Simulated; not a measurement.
**YNi5: a trial structure relaxed**

Aim: relax YNi5 from this start, structure reported for this formula (P6/mmm, No. 191), and see where it ends.

Computed with an electronic-structure code (DFT PBE, scalar-relativistic, plane waves, PAW, unless a step's input says otherwise).

### Step 1. The structure to begin with

Symmetry: P6/mmm, No. 191, hexagonal system. The conventional cell has a = 4.883 Å, b = 4.883 Å, c = 3.967 Å, α = 90.00°, β = 90.00°, γ = 120.00°. Around Y (site symmetry 6/mmm) lie 18 Ni at 2.82 to 3.15 Å. Around Ni (site symmetry -6m2) lie 6 Ni at 2.43 Å. Ni (site symmetry mmm) is surrounded by 8 Ni at 2.43 to 2.44 Å.

Coordinates:

```cif
data_structure
_symmetry_space_group_name_H-M 'P6/mmm'
_symmetry_Int_Tables_number 191
_cell_length_a 4.8830
_cell_length_b 4.8830
_cell_length_c 3.9670
_cell_angle_alpha 90.000
_cell_angle_beta 90.000
_cell_angle_gamma 120.000
_cell_volume 81.92
loop_
_atom_site_label
_atom_site_type_symbol
_atom_site_symmetry_multiplicity
_atom_site_Wyckoff_symbol
_atom_site_fract_x
_atom_site_fract_y
_atom_site_fract_z
_atom_site_occupancy
Y1 Y 1 a 0.00000 0.00000 0.00000 1
Ni1 Ni 2 c 0.33333 0.66667 0.00000 1
Ni2 Ni 3 g 0.50000 0.00000 0.50000 1
```

### Step 2. A first look at the start

Contents of input.yaml:

```yaml
crystal:
  lattice:
    - [4.8829991138, 0.0, 0.0]
    - [-2.4414995569, 4.2288012792, 0.0]
    - [0.0, 0.0, 3.967]
  atoms:
    - { symbol: "Y", position: [0.0, 0.0, 0.0] }
    - { symbol: Ni, position: [0.3333333333, 0.6666666667, 0.0], spin: 2.0 }
    - { symbol: Ni, position: [0.6666666667, 0.3333333333, 0.0], spin: 2.0 }
    - { symbol: Ni, position: [0.5, 0.0, 0.5], spin: 2.0 }
    - { symbol: Ni, position: [0.5, 0.5, 0.5], spin: 2.0 }
    - { symbol: Ni, position: [0.0, 0.5, 0.5], spin: 2.0 }
basis:
  ecutwfc: 420
kpoints:
  mp_grid: { grid: [6, 6, 4] }
hamiltonian:
  xc: pbe
scf:
  occupations: { method: gaussian, width: 0.1 }
  lower_state_search: "off"
output:
  forces: true
  stress: true
  eigenvalues: true
  populations: true
magnetization:
  spin_polarized: true
```

Started as:

```console
dft run input.yaml --threads 1 --pin off --max-ram 2560MiB --backend cpu --events-out ev --progress --plain --runs-dir out
```

Output (excerpt; [...] marks lines left out):

```text
[...]
SCF converged after 18 iterations
Magnetization: 1.5671 μB (51.2835 up, 49.7165 down)
Absolute magnetization: 2.0019 μB (∫|ρ↑−ρ↓|, with the PAW one-centre terms)
Spin contamination: 0.0289 ħ² per cell (⟨S²⟩ above its minimum at these occupations)
Per-site moments (μB) at R_I (Å): [(-0.04134054499821228, 1.162920351781059), (0.29173351575048145, 1.0037614002768327), (0.2917335157504815, 1.0037614002768327), (0.3967870231468544, 1.0037614002768327), (0.39678702314685516, 1.003761400276833), (0.39678702314685477, 1.0037614002768327)]
Free energy (F): -33049.209457 eV
[...]
E sigma→0 (E₀):  -33049.191266 eV
Entropy (-TS):   -0.036381 eV (-6.064 meV/atom)
Fermi energy:    15.689720 eV
[...]
--- Forces (eV/Å), atoms counted from 1 ---
  atom   1  Y      0.00000000     0.00000000     0.00000000
  atom   2  Ni     0.00000000     0.00000000     0.00000000
  atom   3  Ni     0.00000000    -0.00000000     0.00000000
  atom   4  Ni     0.00000000     0.00000000     0.00000000
  atom   5  Ni     0.00000000     0.00000000     0.00000000
  atom   6  Ni    -0.00000000     0.00000000     0.00000000
[...]
--- Stress (GPa, compression-positive) ---
        0.038913       0.000000       0.000000
        0.000000       0.038913       0.000000
        0.000000       0.000000       0.439831
  P = ⅓ Tr σ = 0.1726 GPa (1.726 kbar)
--- Band table (eV; the first three rows and the last of 42) ---
[...]
--- Löwdin populations: 6 sites ---
  site symbol       q [e]    m [muB]
     0      Y     11.0147    -0.1111
     1     Ni     17.7886     0.2935
     2     Ni     17.7886     0.2935
     3     Ni     17.7910     0.3897
     4     Ni     17.7910     0.3897
     5     Ni     17.7910     0.3897
  spilling = 0.010249 (of n_electrons = 101.000000)
```

It took 19 s on 1 thread of Intel Xeon Platinum 8488C (Sapphire Rapids), shared host; peak memory 0.52 GiB.

Per atom:

```
atom  moment in the atom's sphere (μB)  Löwdin electrons
  Y1                             -0.04             11.01
 Ni2                              0.29             17.79
 Ni3                              0.29             17.79
 Ni4                              0.40             17.79
 Ni5                              0.40             17.79
 Ni6                              0.40             17.79
```

The Löwdin counts miss 1.03 of the 101 electrons, which the atomic orbitals do not span, so they are no charges.

The probe gives pressure 0.2 GPa, largest force 0.00 eV/Å, gap on this mesh none (metal). By this gap the next run takes a mesh of 12×12×10.

### Step 3. Full relaxation

Contents of input.yaml:

```yaml
crystal:
  lattice:
    - [4.8829991138, 0.0, 0.0]
    - [-2.4414995569, 4.2288012792, 0.0]
    - [0.0, 0.0, 3.967]
  atoms:
    - { symbol: "Y", position: [0.0, 0.0, 0.0] }
    - { symbol: Ni, position: [0.3333333333, 0.6666666667, 0.0], spin: 0.32 }
    - { symbol: Ni, position: [0.6666666667, 0.3333333333, 0.0], spin: 0.32 }
    - { symbol: Ni, position: [0.5, 0.0, 0.5], spin: 0.44 }
    - { symbol: Ni, position: [0.5, 0.5, 0.5], spin: 0.44 }
    - { symbol: Ni, position: [0.0, 0.5, 0.5], spin: 0.44 }
basis:
  ecutwfc: 420
kpoints:
  mp_grid: { grid: [12, 12, 10] }
hamiltonian:
  xc: pbe
scf:
  occupations: { method: gaussian, width: 0.1 }
output:
  forces: true
  stress: true
  eigenvalues: true
  populations: true
  write_density: true
  write_potential: true
  elf: true
  volumetric_format: npy
magnetization:
  spin_polarized: true
relax:
  adjacent_minimum: "off"
  f_tol: 0.01
  max_steps: 80
  cell: { stress_tol: 0.05 }
```

Started as:

```console
dft run input.yaml --threads 1 --pin off --max-ram 2560MiB --backend cpu --events-out ev --progress --plain --runs-dir out
```

Output (excerpt; [...] marks lines left out):

```text
Warning: RAYON_NUM_THREADS=1 ignored (pool sized by the plan → 1); use --threads N
[...]
Pseudopotentials: kind: paw
Pseudopotential: Y, paw, valence charge 11, recommended cutoff 420 eV (normal), Y.paw
Pseudopotential: Ni, paw, valence charge 18, recommended cutoff 420 eV (normal), Ni.paw
Functional definition: PBE
[...]
Crystal: 6 atoms, lattice volume = 81.916 Å³
Basis set: ecut = 420 eV, 1639 PW (Γ), exchange–correlation on 72×72×54 points (8 copies of the dense FFT grid, shifted against one another)
Bands: 62, of which v1, the nominal top of the filled ones, is band 51 counted from 1 (50 counted from 0)
Symmetry: 24 space group operations
Space group: P6/mmm (ITA 191), of the structure as read, at distance tolerance 4.3e-5 Å
Magnetic group: BNS 191.233 (UNI 1463), of the structure as read, at distance tolerance 4.3e-5 Å
k-points: 114 of 1440
[...]
Starting moments: Σ|m| = 1.96 μB on 5 of 6 sites
[...]
  cell:  # Å, volume = 81.9064 Å³
    - [4.886656149841237, 0.0, 0.0]
    - [-2.4433280749206183, 4.2319683653219675, 0.0]
    - [0.0, 0.0, 3.9606238916320793]
  atoms:
    - { symbol: Y, position: [3.783640992418672e-38, 2.6092438285007057e-36, 0.0] }
    - { symbol: Ni, position: [0.33333333333333326, 0.6666666666666666, 0.0] }
    - { symbol: Ni, position: [0.6666666666666666, 0.3333333333333333, 0.0] }
    - { symbol: Ni, position: [0.49999999999999994, 5.455691641410565e-36, 0.4999999999999999] }
    - { symbol: Ni, position: [0.5, 0.5, 0.4999999999999999] }
    - { symbol: Ni, position: [2.7755575615628914e-17, 0.5, 0.4999999999999999] }
--- Löwdin populations: 6 sites ---
  site symbol       q [e]    m [muB]
     0      Y     11.0190    -0.1190
     1     Ni     17.7861     0.2930
     2     Ni     17.7861     0.2930
     3     Ni     17.7909     0.3772
     4     Ni     17.7909     0.3772
     5     Ni     17.7909     0.3772
  spilling = 0.010257 (of n_electrons = 101.000000)
```

Wall time 5.9 min (1 thread of Intel Xeon Platinum 8488C (Sapphire Rapids), shared host); peak memory 1.1 GiB.

Step by step:

```
step  E - E(step 1) (eV/cell)  largest force component (eV/Å)  pressure (GPa)  volume (Å³)
   1                   0.0000                          0.0000           -0.01        81.92
   2                  -0.0001                          0.0000           -0.03        81.93
   3                  -0.0002                          0.0000            0.03        81.91
   4                  -0.0002                          0.0000            0.03        81.91
```

Step 1 is the start. Step 4 repeats the geometry before it on a plane-wave basis chosen anew for that cell, so its energy need not be comparable with the rows above.

|  | before | after | change |
| --- | --- | --- | --- |
| a (Å) | 4.883 | 4.887 | +0.1 % |
| b (Å) | 4.883 | 4.887 | +0.1 % |
| c (Å) | 3.967 | 3.961 | -0.2 % |
| volume (Å³/atom) | 13.65 | 13.65 | 0.0 % |
| shortest distance (Å) | 2.433 | 2.431 | -0.1 % |
| space group (0.01 Å) | P6/mmm | P6/mmm | same |

Forces and stress were held to the start's 24 operations: a distortion of lower symmetry was not tested.

By site:

```
atom  moment in the atom's sphere (μB)  Löwdin electrons
  Y1                             -0.04             11.02
 Ni2                              0.29             17.79
 Ni3                              0.29             17.79
 Ni4                              0.38             17.79
 Ni5                              0.38             17.79
 Ni6                              0.38             17.79
```

The Löwdin counts miss 1.04 of the 101 electrons, which the atomic orbitals do not span, so they are no charges.

Density in a lattice plane of the grid's cell (edges 4.89 and 4.89 Å, at 0.000 of the third edge), which holds Y and Ni.

Ten even steps from '0' (0.17 e/Å³) to '9' (49.96 e/Å³):
```
000000000000000000000000
000000000000000000000000
000000000000000000000000
000000000000000000000000
000000013321000000000000
000000158731000000000000
000001389620000000000000
000001354200000000000000
000000111000000000000000
000000000000000000000000
000000000000000011100000
000000000000000245310000
000000000000002698310000
000000000000013785100000
000000000000012331000000
000000000000000000000000
000000000000000000000000
000000000000000000000000
000000000000000000000000
000000000000000000000000
```
Columns run along the first of these edges and rows up along the second, over one cell in 24 and 20 even steps from the bottom left corner. Atoms in the plane (fractional): Y at (0.00, 0.00), Ni at (0.33, 0.67), Ni at (0.67, 0.33).

ELF in the same plane.

Values, 12 rows by 12 columns:
```
0.78 0.82 0.30 0.16 0.24 0.18 0.18 0.24 0.17 0.30 0.83 0.78
0.75 0.30 0.15 0.23 0.23 0.25 0.22 0.23 0.15 0.29 0.75 0.83
0.14 0.16 0.23 0.28 0.44 0.43 0.28 0.23 0.16 0.13 0.29 0.30
0.22 0.24 0.23 0.44 0.69 0.44 0.23 0.24 0.23 0.16 0.15 0.17
0.29 0.18 0.25 0.43 0.44 0.26 0.19 0.27 0.24 0.23 0.23 0.24
0.27 0.18 0.22 0.28 0.23 0.19 0.25 0.19 0.23 0.28 0.22 0.18
0.29 0.24 0.23 0.23 0.24 0.27 0.19 0.26 0.44 0.43 0.25 0.18
0.22 0.17 0.15 0.16 0.23 0.24 0.23 0.44 0.69 0.44 0.23 0.24
0.14 0.30 0.29 0.13 0.16 0.23 0.28 0.43 0.44 0.28 0.23 0.16
0.75 0.83 0.75 0.29 0.15 0.23 0.22 0.25 0.23 0.23 0.15 0.30
0.78 0.78 0.83 0.30 0.17 0.24 0.18 0.18 0.24 0.16 0.30 0.82
0.34 0.78 0.75 0.14 0.22 0.29 0.27 0.29 0.22 0.14 0.75 0.78
```
Columns run along the first of these edges and rows up along the second, over one cell in 12 and 12 even steps from the bottom left corner. Atoms in the plane (fractional): Y at (0.00, 0.00), Ni at (0.33, 0.67), Ni at (0.67, 0.33).

Both are smooth fields of the valence electrons: close to the nuclei they are not physical.

Spin density (up less down) in a lattice plane of the grid's cell (edges 4.89 and 4.89 Å, at 0.000 of the third edge), which holds Y and Ni.

Ten even steps from ' ' (-0.01 e/Å³) to '@' (0.97 e/Å³):
```
                                                
                                                
                                                
                                                
                ..::..                          
              ==%%##::                          
            ::##@@++..                          
            ::==--..                            
                                                
                                                
                                                
                              ..--==::          
                            ..++@@##::          
                            ::##%%==            
                            ..::..              
                                                
                                                
                                                
                                                
                                                
```
Columns run along the first of these edges and rows up along the second, over one cell in 24 and 20 even steps from the bottom left corner. Atoms in the plane (fractional): Y at (0.00, 0.00), Ni at (0.33, 0.67), Ni at (0.67, 0.33).

### Step 4. Results

Formation energies count from the elements, computed with the same settings in runs not shown here.

```
                          quantity                                                                       value
                              cell  a = 4.887 Å, b = 4.887 Å, c = 3.961 Å, α = 90.00°, β = 90.00°, γ = 120.00°
                       space group                                                            P6/mmm (No. 191)
                            volume                                                               13.65 Å³/atom
                   gap on the mesh                                                                none (metal)
formation energy from the elements                                                              -0.328 eV/atom
                    largest moment                                                                     0.38 μB
```

What this shows: The space group stayed P6/mmm, and from the first guess the volume stayed at 13.65 Å³/atom. With -0.33 eV/atom it lies under the elements, which doesn't yet make it stable against other compounds of them.
